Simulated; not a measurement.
# F on a Ta(110) slab cut from the Im-3m phase: a line through an energy map

How does the energy of F on a Ta(110) slab cut from the Im-3m phase (3 atoms of substrate and one adsorbate in a 1 × 1 cell) vary with height of F4 above the plane of Ta3, at position of F4 along the second surface vector, from above Ta3 = 0.00 Å?

Method: DFT LDA, scalar-relativistic, plane waves, PAW.

7 further runs of the same task are left out: 1 that didn't finish, 6 set aside as unsound or not needed. Runs told in other sessions of the task aren't counted.

### 1 Starting point

It takes space group Cmm2 (No. 35, orthorhombic). The conventional cell has a = 3.253 Å, b = 4.600 Å, c = 21.444 Å, α = 90.00°, β = 90.00°, γ = 90.00°. Ta (site symmetry mm2) is surrounded by 6 Ta at 2.75 to 2.82 Å. Around Ta (site symmetry mm2) lie 8 Ta at 2.75 to 2.82 Å. Around F (site symmetry mm2) lie 1 Ta at 1.71 Å.

Structure file:

```
CELL_PARAMETERS angstrom
2.81705 0.00000 0.00000
-0.93902 2.65594 0.00000
0.00000 0.00000 21.44442
ATOMIC_POSITIONS crystal
Ta 0.50000 0.50000 0.18653
Ta 0.00000 0.00000 0.29016
Ta 0.50000 0.50000 0.39378
F 0.50000 0.50000 0.47352
```

This is the geometry of the first run shown, built on a cell relaxed beforehand with the same method.

### 2 What is varied

Atoms count from 1 in the order of the input.

F is moved along a line over the surface and along the normal, above a rigid substrate.

The axes are (1) position of F4 along the second surface vector, from above Ta3: 6 values from 0.00 to 2.35 Å, periodic; (2) height of F4 above the plane of Ta3: 7 values from 1.35 to 4.03 Å.

Nothing else is relaxed. Points are written as (first, second).

### 3 Point (0.00 Å, 1.71 Å)

The cell repeats along c, and a dipole correction in the vacuum removes the field between the copies.

Contents of input.yaml:

```yaml
crystal:
  lattice:
    - [2.8170508358, 0.0, 0.0]
    - [-0.9390169453, 2.6559409986, 0.0]
    - [0.0, 0.0, 21.4444204446]
  atoms:
    - { symbol: Ta, position: [0.5, 0.5, 0.1865287062] }
    - { symbol: Ta, position: [0.0, 0.0, 0.2901575819] }
    - { symbol: Ta, position: [0.5, 0.5, 0.393781705] }
    - { symbol: F, position: [0.5, 0.5, 0.4735227268], spin: 1.0 }
basis:
  ecutwfc: 420
kpoints:
  mp_grid: { grid: [10, 10, 1] }
hamiltonian:
  xc: lda
  pseudopotentials: { kind: paw, paw: { folder: soft_1 } }
scf:
  occupations: { method: gaussian, width: 0.1 }
output:
  forces: true
  eigenvalues: true
  populations: true
magnetization:
  spin_polarized: true
efield:
  axis: 3
  dipole_correction: true
  ramp_width: 0.04
```

On the command line:

```console
> dft run input.yaml --threads 1 --pin off --max-ram 3072MiB --backend cpu --events-out ev --progress --plain --runs-dir out
```

Standard output (excerpt; [...] marks lines left out):

```text
Warning: <dir> the record states the generating functional pbe (its physics header spells it `PBE`), which answers neither for hamiltonian.xc's functional nor for the lda family's — results may be inconsistent (PPs are generated against a specific XC)
[...]
Warning: RAYON_NUM_THREADS=1 ignored (pool sized by the plan → 1); use --threads N
[...]
Pseudopotentials: kind: paw
Pseudopotential: Ta, paw, valence charge 13, recommended cutoff 420 eV (normal), <dir>
Pseudopotential: F, paw, valence charge 7, recommended cutoff 420 eV (normal), <dir>
Functional definition: SPW92
[...]
Crystal: 4 atoms, lattice volume = 160.445 Å³
Basis set: ecut = 420 eV, 3149 PW (Γ)
Bands: 29, of which v1, the nominal top of the filled ones, is band 23 counted from 1 (22 counted from 0)
Symmetry: 4 space group operations
k-points: 31 of 100
[...]
Starting moments: Σ|m| = 1 μB on 1 of 4 sites
[...]
SCF iter   1: F=—  HF=-29843.630842 eV  |F-HF|=—  |Δ(HF+E_count)|=         —  Δρ=3.85e-2 (↑2.98e-2 ↓3.85e-2)  dr2=2.14e1  dr2_m=1.08e0  M=0.007 μB ∫|m|=0.132 μB  β_m=0.30  ethr=3.10e-3  p=0.000 e·Å  D=5.20e-7 V/Å  ΔV_dip=-0.00 eV  dr2_dipole=7.23e-1  V_vac-E_F(+/−)=7.93/7.93 eV  ⟨swp⟩=8.0 [...]
spin=Collinear: LDOS preconditioning applied to the charge; magnetization (m = ρ↑ − ρ↓) channel mixes plain (no charge-response kernel on spin).
[...]
density mixer auto → msr1: a metal under ldos (density of states about μ 1.47 of a free-electron gas's, 14 screened modes)
[...]
SCF iter  13: F=-29842.159485 eV  HF=-29842.159485 eV  |F-HF|=2.55e-11  |Δ(HF+E_count)|=  5.86e-10  Δρ=1.53e-7 (↑1.51e-7 ↓1.53e-7)  dr2=1.16e-10  dr2_m=1.86e-11  M=-0.000 μB ∫|m|=0.000 μB  ethr=1.01e-12  p=-0.030 e·Å  D=-3.43e-2 V/Å  ΔV_dip=0.74 eV  dr2_dipole=6.47e-12  [...]
WARN: the starting moments were not kept: the SCF closed with an absolute magnetisation of 1.9e-5 μB, where they sum to 1 μB in size (1 site). That is at most 0.1 of that sum. Measured as dr2_m measures the in/out step, that magnetisation stands 2.4e-11 eV from none, at or under the [...]
SCF converged after 13 iterations
Magnetization: -0.0000 μB (23.0000 up, 23.0000 down)
Absolute magnetization: 0.0000 μB (∫|ρ↑−ρ↓|, with the PAW one-centre terms)
Spin contamination: 0.0000 ħ² per cell (⟨S²⟩ above its minimum at these occupations)
Per-site moments (μB) at R_I (Å): [(-4.058384745580645e-6, 1.1359641288399693), (-5.0165790607382e-6, 1.1359302037903518), (-7.353950712080945e-7, 0.7053749992415008), (-2.1009205405771435e-7, 0.7053749992415008)]
Free energy (F): -29842.159485 eV
[...]
E sigma→0 (E₀):  -29842.148300 eV
Entropy (-TS):   -0.022371 eV (-5.593 meV/atom)
Fermi energy:    3.288935 eV
Dipole field:    D = -0.034315 V/Å  (p = -0.030426 e·Å, saw-weighted, corrected)
Work function:   Φ+ = 5.7384 eV   Φ− = 5.0026 eV
Levels:          The Fermi level and band energies are counted from a zero that moves with the ramp; work functions are not
[...]
--- Forces (eV/Å), atoms counted from 1 ---
  atom   1  Ta    -0.00000000     0.00000000     0.14870855
  atom   2  Ta     0.00000000    -0.00000000    -1.28910180
  atom   3  Ta     0.00000000    -0.00000000    -5.42750342
  atom   4  F     -0.00000000     0.00000000     6.56858016
[...]
--- Band table (eV; the first three rows and the last of 62) ---
[...]
--- Löwdin populations: 4 sites ---
  site symbol       q [e]    m [muB]
     0     Ta     12.9629    -0.0000
     1     Ta     12.9710    -0.0000
     2     Ta     12.5503    -0.0000
     3      F      7.2605    -0.0000
  spilling = 0.005550 (of n_electrons = 46.000000)
```

It took 46 s on 1 thread of Arm Neoverse V1, shared host; peak memory 0.46 GiB.

Read from this run: work function 5.74 eV (top face), 5.00 eV (bottom face); dipole along +c -0.030 e·Å per cell.

### 4 The run at (0.00 Å, 2.07 Å)

Changes to input.yaml since step 3:

```diff
@@ -9,3 +9,3 @@
     - { symbol: Ta, position: [0.5, 0.5, 0.393781705] }
-    - { symbol: F, position: [0.5, 0.5, 0.4735227268], spin: 1.0 }
+    - { symbol: F, position: [0.5, 0.5, 0.4903103104], spin: 1.0 }
 basis:
```

On the command line:

```console
> dft run input.yaml --threads 1 --pin off --max-ram 3072MiB --backend cpu --events-out ev --progress --plain --runs-dir out
```

Standard output (excerpt; [...] marks lines left out):

```text
[...]
WARN: the starting moments were not kept: the SCF closed with an absolute magnetisation of 1.3e-5 μB, where they sum to 1 μB in size (1 site). That is at most 0.1 of that sum. Measured as dr2_m measures the in/out step, that magnetisation stands 1.2e-11 eV from none, at or under the [...]
SCF converged after 12 iterations
Magnetization: -0.0000 μB (23.0000 up, 23.0000 down)
Absolute magnetization: 0.0000 μB (∫|ρ↑−ρ↓|, with the PAW one-centre terms)
Spin contamination: 0.0000 ħ² per cell (⟨S²⟩ above its minimum at these occupations)
Per-site moments (μB) at R_I (Å): [(-3.147907021663421e-6, 1.1359641288399693), (-2.9431490780230712e-6, 1.1359302037903518), (-9.173227582846047e-7, 0.8538749996405004), (-5.483006390237021e-7, 0.8538749996405004)]
Free energy (F): -29842.013693 eV
[...]
E sigma→0 (E₀):  -29842.003548 eV
Entropy (-TS):   -0.020290 eV (-5.072 meV/atom)
Fermi energy:    1.969075 eV
Dipole field:    D = -0.193794 V/Å  (p = -0.171832 e·Å, saw-weighted, corrected)
Work function:   Φ+ = 9.1734 eV   Φ− = 5.0176 eV
Levels:          The Fermi level and band energies are counted from a zero that moves with the ramp; work functions are not
[...]
--- Forces (eV/Å), atoms counted from 1 ---
  atom   1  Ta    -0.00000000     0.00000000     0.09907739
  atom   2  Ta     0.00000000     0.00000000    -0.79034274
  atom   3  Ta    -0.00000000    -0.00000000     4.88988773
  atom   4  F      0.00000000     0.00000000    -4.19909273
[...]
--- Band table (eV; the first three rows and the last of 62) ---
[...]
--- Löwdin populations: 4 sites ---
  site symbol       q [e]    m [muB]
     0     Ta     12.9728    -0.0000
     1     Ta     12.9272    -0.0000
     2     Ta     12.5165    -0.0000
     3      F      7.3343    -0.0000
  spilling = 0.005415 (of n_electrons = 46.000000)
```

It took 44 s on 1 thread of Arm Neoverse V1, shared host; peak memory 0.46 GiB.

From the log: work function 9.17 eV (top face), 5.02 eV (bottom face); dipole along +c -0.172 e·Å per cell.

### 5 Grid point (0.00 Å, 2.43 Å)

Changes to input.yaml since step 4:

```diff
@@ -9,3 +9,3 @@
     - { symbol: Ta, position: [0.5, 0.5, 0.393781705] }
-    - { symbol: F, position: [0.5, 0.5, 0.4903103104], spin: 1.0 }
+    - { symbol: F, position: [0.5, 0.5, 0.507097894], spin: 1.0 }
 basis:
@@ -23,2 +23,6 @@
   populations: true
+  write_density: true
+  write_potential: true
+  elf: true
+  volumetric_format: npy
 magnetization:
```

On the command line:

```console
> dft run input.yaml --threads 1 --pin off --max-ram 3072MiB --backend cpu --events-out ev --progress --plain --runs-dir out
```

Standard output:

```text
[... 43 lines left out ...]
SCF 1 converged in 12 iterations: F = -29840.279399 eV  dr2 = 5.37e-10
WARN: the starting moments were not kept: the SCF closed with an absolute magnetisation of 2.1e-5 μB, where they sum to 1 μB in size (1 site). That is at most 0.1 of that sum. Measured as dr2_m measures the in/out step, that magnetisation stands 4.6e-11 eV from none, at or under the dr2_threshold of 1.0e-7 eV: it is no larger than a step whose dr2_m would equal this threshold. The system may hold no moment; this SCF shows only that its start led to no more than that. To try another start: raise the starting moments (crystal.atoms[].spin, magnetization.per_species, magnetization.initial_magnetization, or on a non-collinear deck that types none of these the spinor_matrix: blocks that start its atoms; where the total moment is fixed, keep their sum and leave initial_magnetization as it is; typed ones take the place of any that the run laid by itself, positive ones on a crystal's lanthanoids without a Hubbard term where scf.initial_density.shell_occupations: [] is typed) or, if the notice of its spin-set hold's release reads "site moments contracting" or "site moments show no strong build", lengthen the hold (scf.mixing.spin_hold: { on: { confirm: 4 } }). Each may lead to a state that holds a moment. A second SCF, from the converged charge density, with the starting moments and any scf.initial_density.shell_occupations laid on it anew, would have followed, and was not run: the deck does not ask for one (magnetization.retry_lost_moments is false, the default). To let it run, set magnetization.retry_lost_moments: true and run the deck again, where that key's refused combinations let it; where memory then withholds it, that run's warning says so.
WARN: The output density's exchange-correlation potential varies sharply where the density is thin. Do not read a vacuum level from v_tot or v_xc, or from such a field of the output density. On a cell that repeats whose density bears no net charge and no dipole along the vacuum's axis use v_es (v_loc + v_h of the components); under efield.dipole_correction with no amplitude use v_es + v_field, which holds any external_charges[].barrier, or the levels of the report's work_function block, which leave it out; under a non-zero efield.amplitude the vacuum is tilted and has no level; on a cell that repeats and bears such a dipole with no correction it is tilted too, and efield.dipole_correction with no amplitude gives each side of its ramp a level where efield: is served; in a cell that repeats whose density bears a net charge (total_charge, or a fill off its count) it is curved and has none; of a slab under crystal.periodic whose density bears no net charge use v_es, which has a level on each side, short of where the two are joined; of another it falls or rises all the way out and has none; of a slab beside external_charges read slab_vacuum_level instead, which it has where they leave it neutral. The grid or the basis barely resolves most such structure, and the values can differ between equally converged runs; as a rule a tighter scf.convergence.dr2_threshold does not remove it. Where the density itself ripples (under the LDA too) a higher basis.ecutwfc lessens it. The files hold the spikes' plane waves up to the density's cutoff. Files: v_tot_of_output_density and the like, and their columns of v_z.tsv (output.write_potential); v_xc_of_output_density and the like, and their columns of v_comp_z.tsv (output.write_potential_components). Measured: with its Gaussian average of σ = 0.25 Å subtracted twice, the exchange-correlation potential is over 0.1 eV at 177 of the grid points where the equally averaged density (valence and model cores) is under 1e-3 e/Å³, and 0.398 eV at the most among them, at an averaged density of 4.9e-5 e/Å³. The input density's (outcome.potential() and, of a run that writes arrays, v_tot and v_xc) is over 0.1 eV, so measured, at 176 points of its own thin density, 0.398 eV at the most. See output.write_potential in the manual, Limitations
SCF converged after 12 iterations
Magnetization: 0.0000 μB (23.0000 up, 23.0000 down)
Absolute magnetization: 0.0000 μB (∫|ρ↑−ρ↓|, with the PAW one-centre terms)
Spin contamination: 0.0000 ħ² per cell (⟨S²⟩ above its minimum at these occupations)
Per-site moments (μB) at R_I (Å): [(5.427558868508918e-6, 1.1359641288399693), (3.664010760299086e-6, 1.1359302037903518), (1.7106573723088781e-6, 1.0023750000395002), (2.9954704178514567e-6, 1.0023750000395002)]
Free energy (F): -29840.279399 eV
Harris-Foulkes:  -29840.279399 eV  (|F-HF|=1.02e-10)
Internal energy: -29840.257101 eV  (E = F + TS)
E sigma→0 (E₀):  -29840.268250 eV
Entropy (-TS):   -0.022298 eV (-5.574 meV/atom)
Fermi energy:    1.332223 eV
Dipole field:    D = -0.271466 V/Å  (p = -0.240703 e·Å, saw-weighted, corrected)
Work function:   Φ+ = 10.8371 eV   Φ− = 5.0156 eV
Levels:          The Fermi level and band energies are counted from a zero that moves with the ramp; work functions are not
--- Per-component energies (eV) ---
  E_band       = -1029.430009
  E_kinetic    = 1372.526756
  E_local      = -36742.074276  (includes V_loc(G=0)·N_el)
  E_nonlocal   = 71.183148
  E_hartree    = 17732.211764
  E_xc         = -1027.504651
  E_vxc        = -795.359693  (∫ρ·V_xc dr)
  E_paw        = -24362.946219  (= ΣΔE_a)
  E_vpaw       = -393.863373  (= ΣTr[D̂ρ^β])
  E_aug_tail   = 0.000990  (compensation charges beyond the density's cutoff)
  E_efield     = 0.032671  (sawtooth field / dipole correction)
  E_vefield    = -6.266292  (∫n·V_field dr)
  E_ewald      = 13115.422473
  E_core_change = 0.890243  (= ΣΔE_core)
  E_smearing   = -0.022298  (= −TS)
  E_closure    = -0.000000  (closes the sum)
  Σ components = -29840.279399   (vs F -29840.279399, Δ=0.00e0)
--- Forces (eV/Å), atoms counted from 1 ---
  atom   1  Ta    -0.00000000     0.00000000     0.07071156
  atom   2  Ta     0.00000000     0.00000000    -0.50923773
  atom   3  Ta    -0.00000000     0.00000000     5.14302375
  atom   4  F      0.00000000     0.00000000    -4.70410928
  max |Σ_I F_I| component: 3.88e-4 eV/Å
--- Band table (eV; the first three rows and the last of 62) ---
  k-point 0 ↑: bands = ["-66.3827", "-66.0429", "-65.6011", "-33.1694", "-32.7758", "-32.5070", "-32.2103", "-32.1520", "-31.8989", "-31.8928", "-31.6606", "-31.5782", "-18.1720", "-6.1626", "-4.4160", "-3.4805", "-0.9998", "-0.4799", "0.3219", "0.8868", "0.9998", "1.2786", "1.5074", "1.8857", "2.3435", "2.4813", "4.4107", "4.5842", "4.7197"]
  k-point 1 ↑: bands = ["-66.3758", "-66.0357", "-65.5950", "-33.1434", "-32.7837", "-32.5584", "-32.2602", "-32.2238", "-31.9418", "-31.8778", "-31.7209", "-31.6129", "-18.1474", "-5.8243", "-4.0887", "-3.1299", "-0.9686", "-0.4144", "0.3503", "0.7726", "0.8453", "1.2105", "1.4614", "1.7672", "2.0803", "2.4863", "4.0640", "4.2648", "4.6888"]
  k-point 2 ↑: bands = ["-66.3577", "-66.0170", "-65.5790", "-33.0828", "-32.8425", "-32.7083", "-32.4361", "-32.3261", "-32.0238", "-31.9190", "-31.8599", "-31.6323", "-18.0823", "-4.9303", "-3.3281", "-2.2901", "-0.9210", "-0.3089", "0.2611", "0.4562", "0.5531", "0.9963", "1.1695", "1.2036", "1.9794", "2.7599", "4.1970", "4.2487", "4.6213"]
  k-point 30 ↓: bands = ["-66.2601", "-65.9187", "-65.4800", "-33.3771", "-33.0816", "-32.9836", "-32.8365", "-32.6734", "-32.6341", "-32.5498", "-32.1207", "-31.8393", "-17.7599", "-2.8965", "-2.6444", "-2.4334", "-1.9677", "-0.8660", "-0.2256", "-0.0955", "-0.0262", "0.4747", "2.6065", "2.9828", "3.6348", "4.5374", "4.6375", "6.4046", "6.4053"]
--- Löwdin populations: 4 sites ---
  site symbol       q [e]    m [muB]
     0     Ta     12.9762     0.0000
     1     Ta     12.8987     0.0000
     2     Ta     12.5736     0.0000
     3      F      7.3065     0.0000
  spilling = 0.005325 (of n_electrons = 46.000000)
```

Wall time 49 s (1 thread of Arm Neoverse V1, shared host); peak memory 0.46 GiB.

This gives work function 10.84 eV (top face), 5.02 eV (bottom face); dipole along +c -0.241 e·Å per cell.

Plane-averaged electrostatic potential energy of an electron across the slab, counted from the Fermi level:

z (Å), V (eV) and a bar:
```
     0.00       5.01 ########################
     0.30       5.00 ########################
     0.60       4.99 ########################
     0.89       4.97 ########################
     1.49       4.80 ########################
     1.79       4.58 ########################
     2.08       4.15 #######################
     2.38       3.32 ######################
     2.68       1.73 #####################
     2.98      -1.25 ##################
     3.28      -6.88 ############
     3.87     -18.39 
     4.17     -17.88 #
     4.47     -12.66 ######
     4.77      -5.84 #############
     5.06      -2.31 #################
     5.36      -4.09 ###############
     5.66     -10.32 ########
     6.25     -18.63 
     6.55     -15.40 ###
     6.85      -8.79 ##########
     7.15      -3.31 ################
     7.45      -2.79 ################
     7.74      -7.44 ###########
     8.04     -14.34 ####
     8.64     -18.22 
     8.94     -12.97 ######
     9.23      -5.51 #############
     9.53       0.47 ###################
     9.83       4.28 #######################
    10.13       6.34 #########################
    10.42       3.93 #######################
    11.02       1.70 #####################
    11.32       5.64 #########################
    11.62       9.85 #############################
    11.91      10.55 ##############################
    12.21      10.75 ##############################
    12.51      10.81 ##############################
    12.81      10.83 ##############################
    13.40      10.84 ##############################
    13.70      10.84 ##############################
    14.00      10.84 ##############################
    14.30      10.84 ##############################
    14.59      10.84 ##############################
    14.89      10.84 ##############################
    15.19      10.84 ##############################
    15.79      10.84 ##############################
    16.08      10.84 ##############################
    16.38      10.84 ##############################
    16.68      10.84 ##############################
```

By site:

| atom | Löwdin electrons |
| --- | --- |
| Ta1 | 12.98 |
| Ta2 | 12.90 |
| Ta3 | 12.57 |
| F4 | 7.31 |

The Löwdin counts miss 0.25 of the 46 electrons, which the atomic orbitals do not span, so they are no charges.

The maps below are laid out on this run's own conventional cell (a, b, c = 3.253, 4.600, 21.444 Å).

Density in a lattice plane of the grid's cell (edges 3.25 and 21.44 Å, at 0.000 of the third edge), which holds Ta and F.

Values in e/Å³, 12 rows by 6 columns:
```
 0.01  0.01  0.01  0.01  0.01  0.01
 0.19  0.34  2.58  4.57  2.58  0.34
 1.17  0.65  0.35  0.32  0.35  0.65
 0.96  0.57  0.35  0.34  0.35  0.57
 0.15  0.27  2.17  4.29  2.17  0.27
 0.02  0.15  2.73 12.35  2.73  0.15
 0.00  0.00  0.00  0.01  0.00  0.00
 0.00  0.00  0.00  0.00  0.00  0.00
 0.00  0.00  0.00  0.00  0.00  0.00
 0.00  0.00  0.00  0.00  0.00  0.00
 0.00  0.00  0.00  0.00  0.00  0.00
 0.00  0.00  0.00  0.00  0.00  0.00
```
Columns run along the first of these edges and rows up along the second, over one cell in 6 and 12 even steps from the bottom left corner. Atoms in the plane (fractional): Ta at (0.50, 0.81), Ta at (0.00, 0.71), Ta at (0.50, 0.61), F at (0.50, 0.49).

ELF in the same plane.

Values, 12 rows by 6 columns:
```
0.34 0.25 0.12 0.08 0.12 0.25
0.43 0.19 0.71 0.62 0.71 0.19
0.48 0.32 0.37 0.43 0.37 0.32
0.39 0.30 0.33 0.34 0.33 0.30
0.31 0.14 0.69 0.71 0.69 0.14
0.01 0.37 0.79 0.52 0.79 0.37
0.00 0.01 0.04 0.06 0.04 0.01
0.00 0.00 0.00 0.00 0.00 0.00
0.00 0.00 0.00 0.00 0.00 0.00
0.00 0.00 0.00 0.00 0.00 0.00
0.00 0.00 0.00 0.00 0.00 0.00
0.00 0.00 0.00 0.00 0.00 0.00
```
Columns run along the first of these edges and rows up along the second, over one cell in 6 and 12 even steps from the bottom left corner. Atoms in the plane (fractional): Ta at (0.50, 0.81), Ta at (0.00, 0.71), Ta at (0.50, 0.61), F at (0.50, 0.49).

Both are smooth fields of the valence electrons: close to the nuclei they are not physical.

Maxima of ELF outside the ion cores: 0.83 in the shell around F, 0.6 Å from F; 0.59 outside the outer layer, 2.0 Å from Ta; 0.57 on the Ta–Ta line, 1.7 Å from Ta.

(Continued in part 2 of 2.)
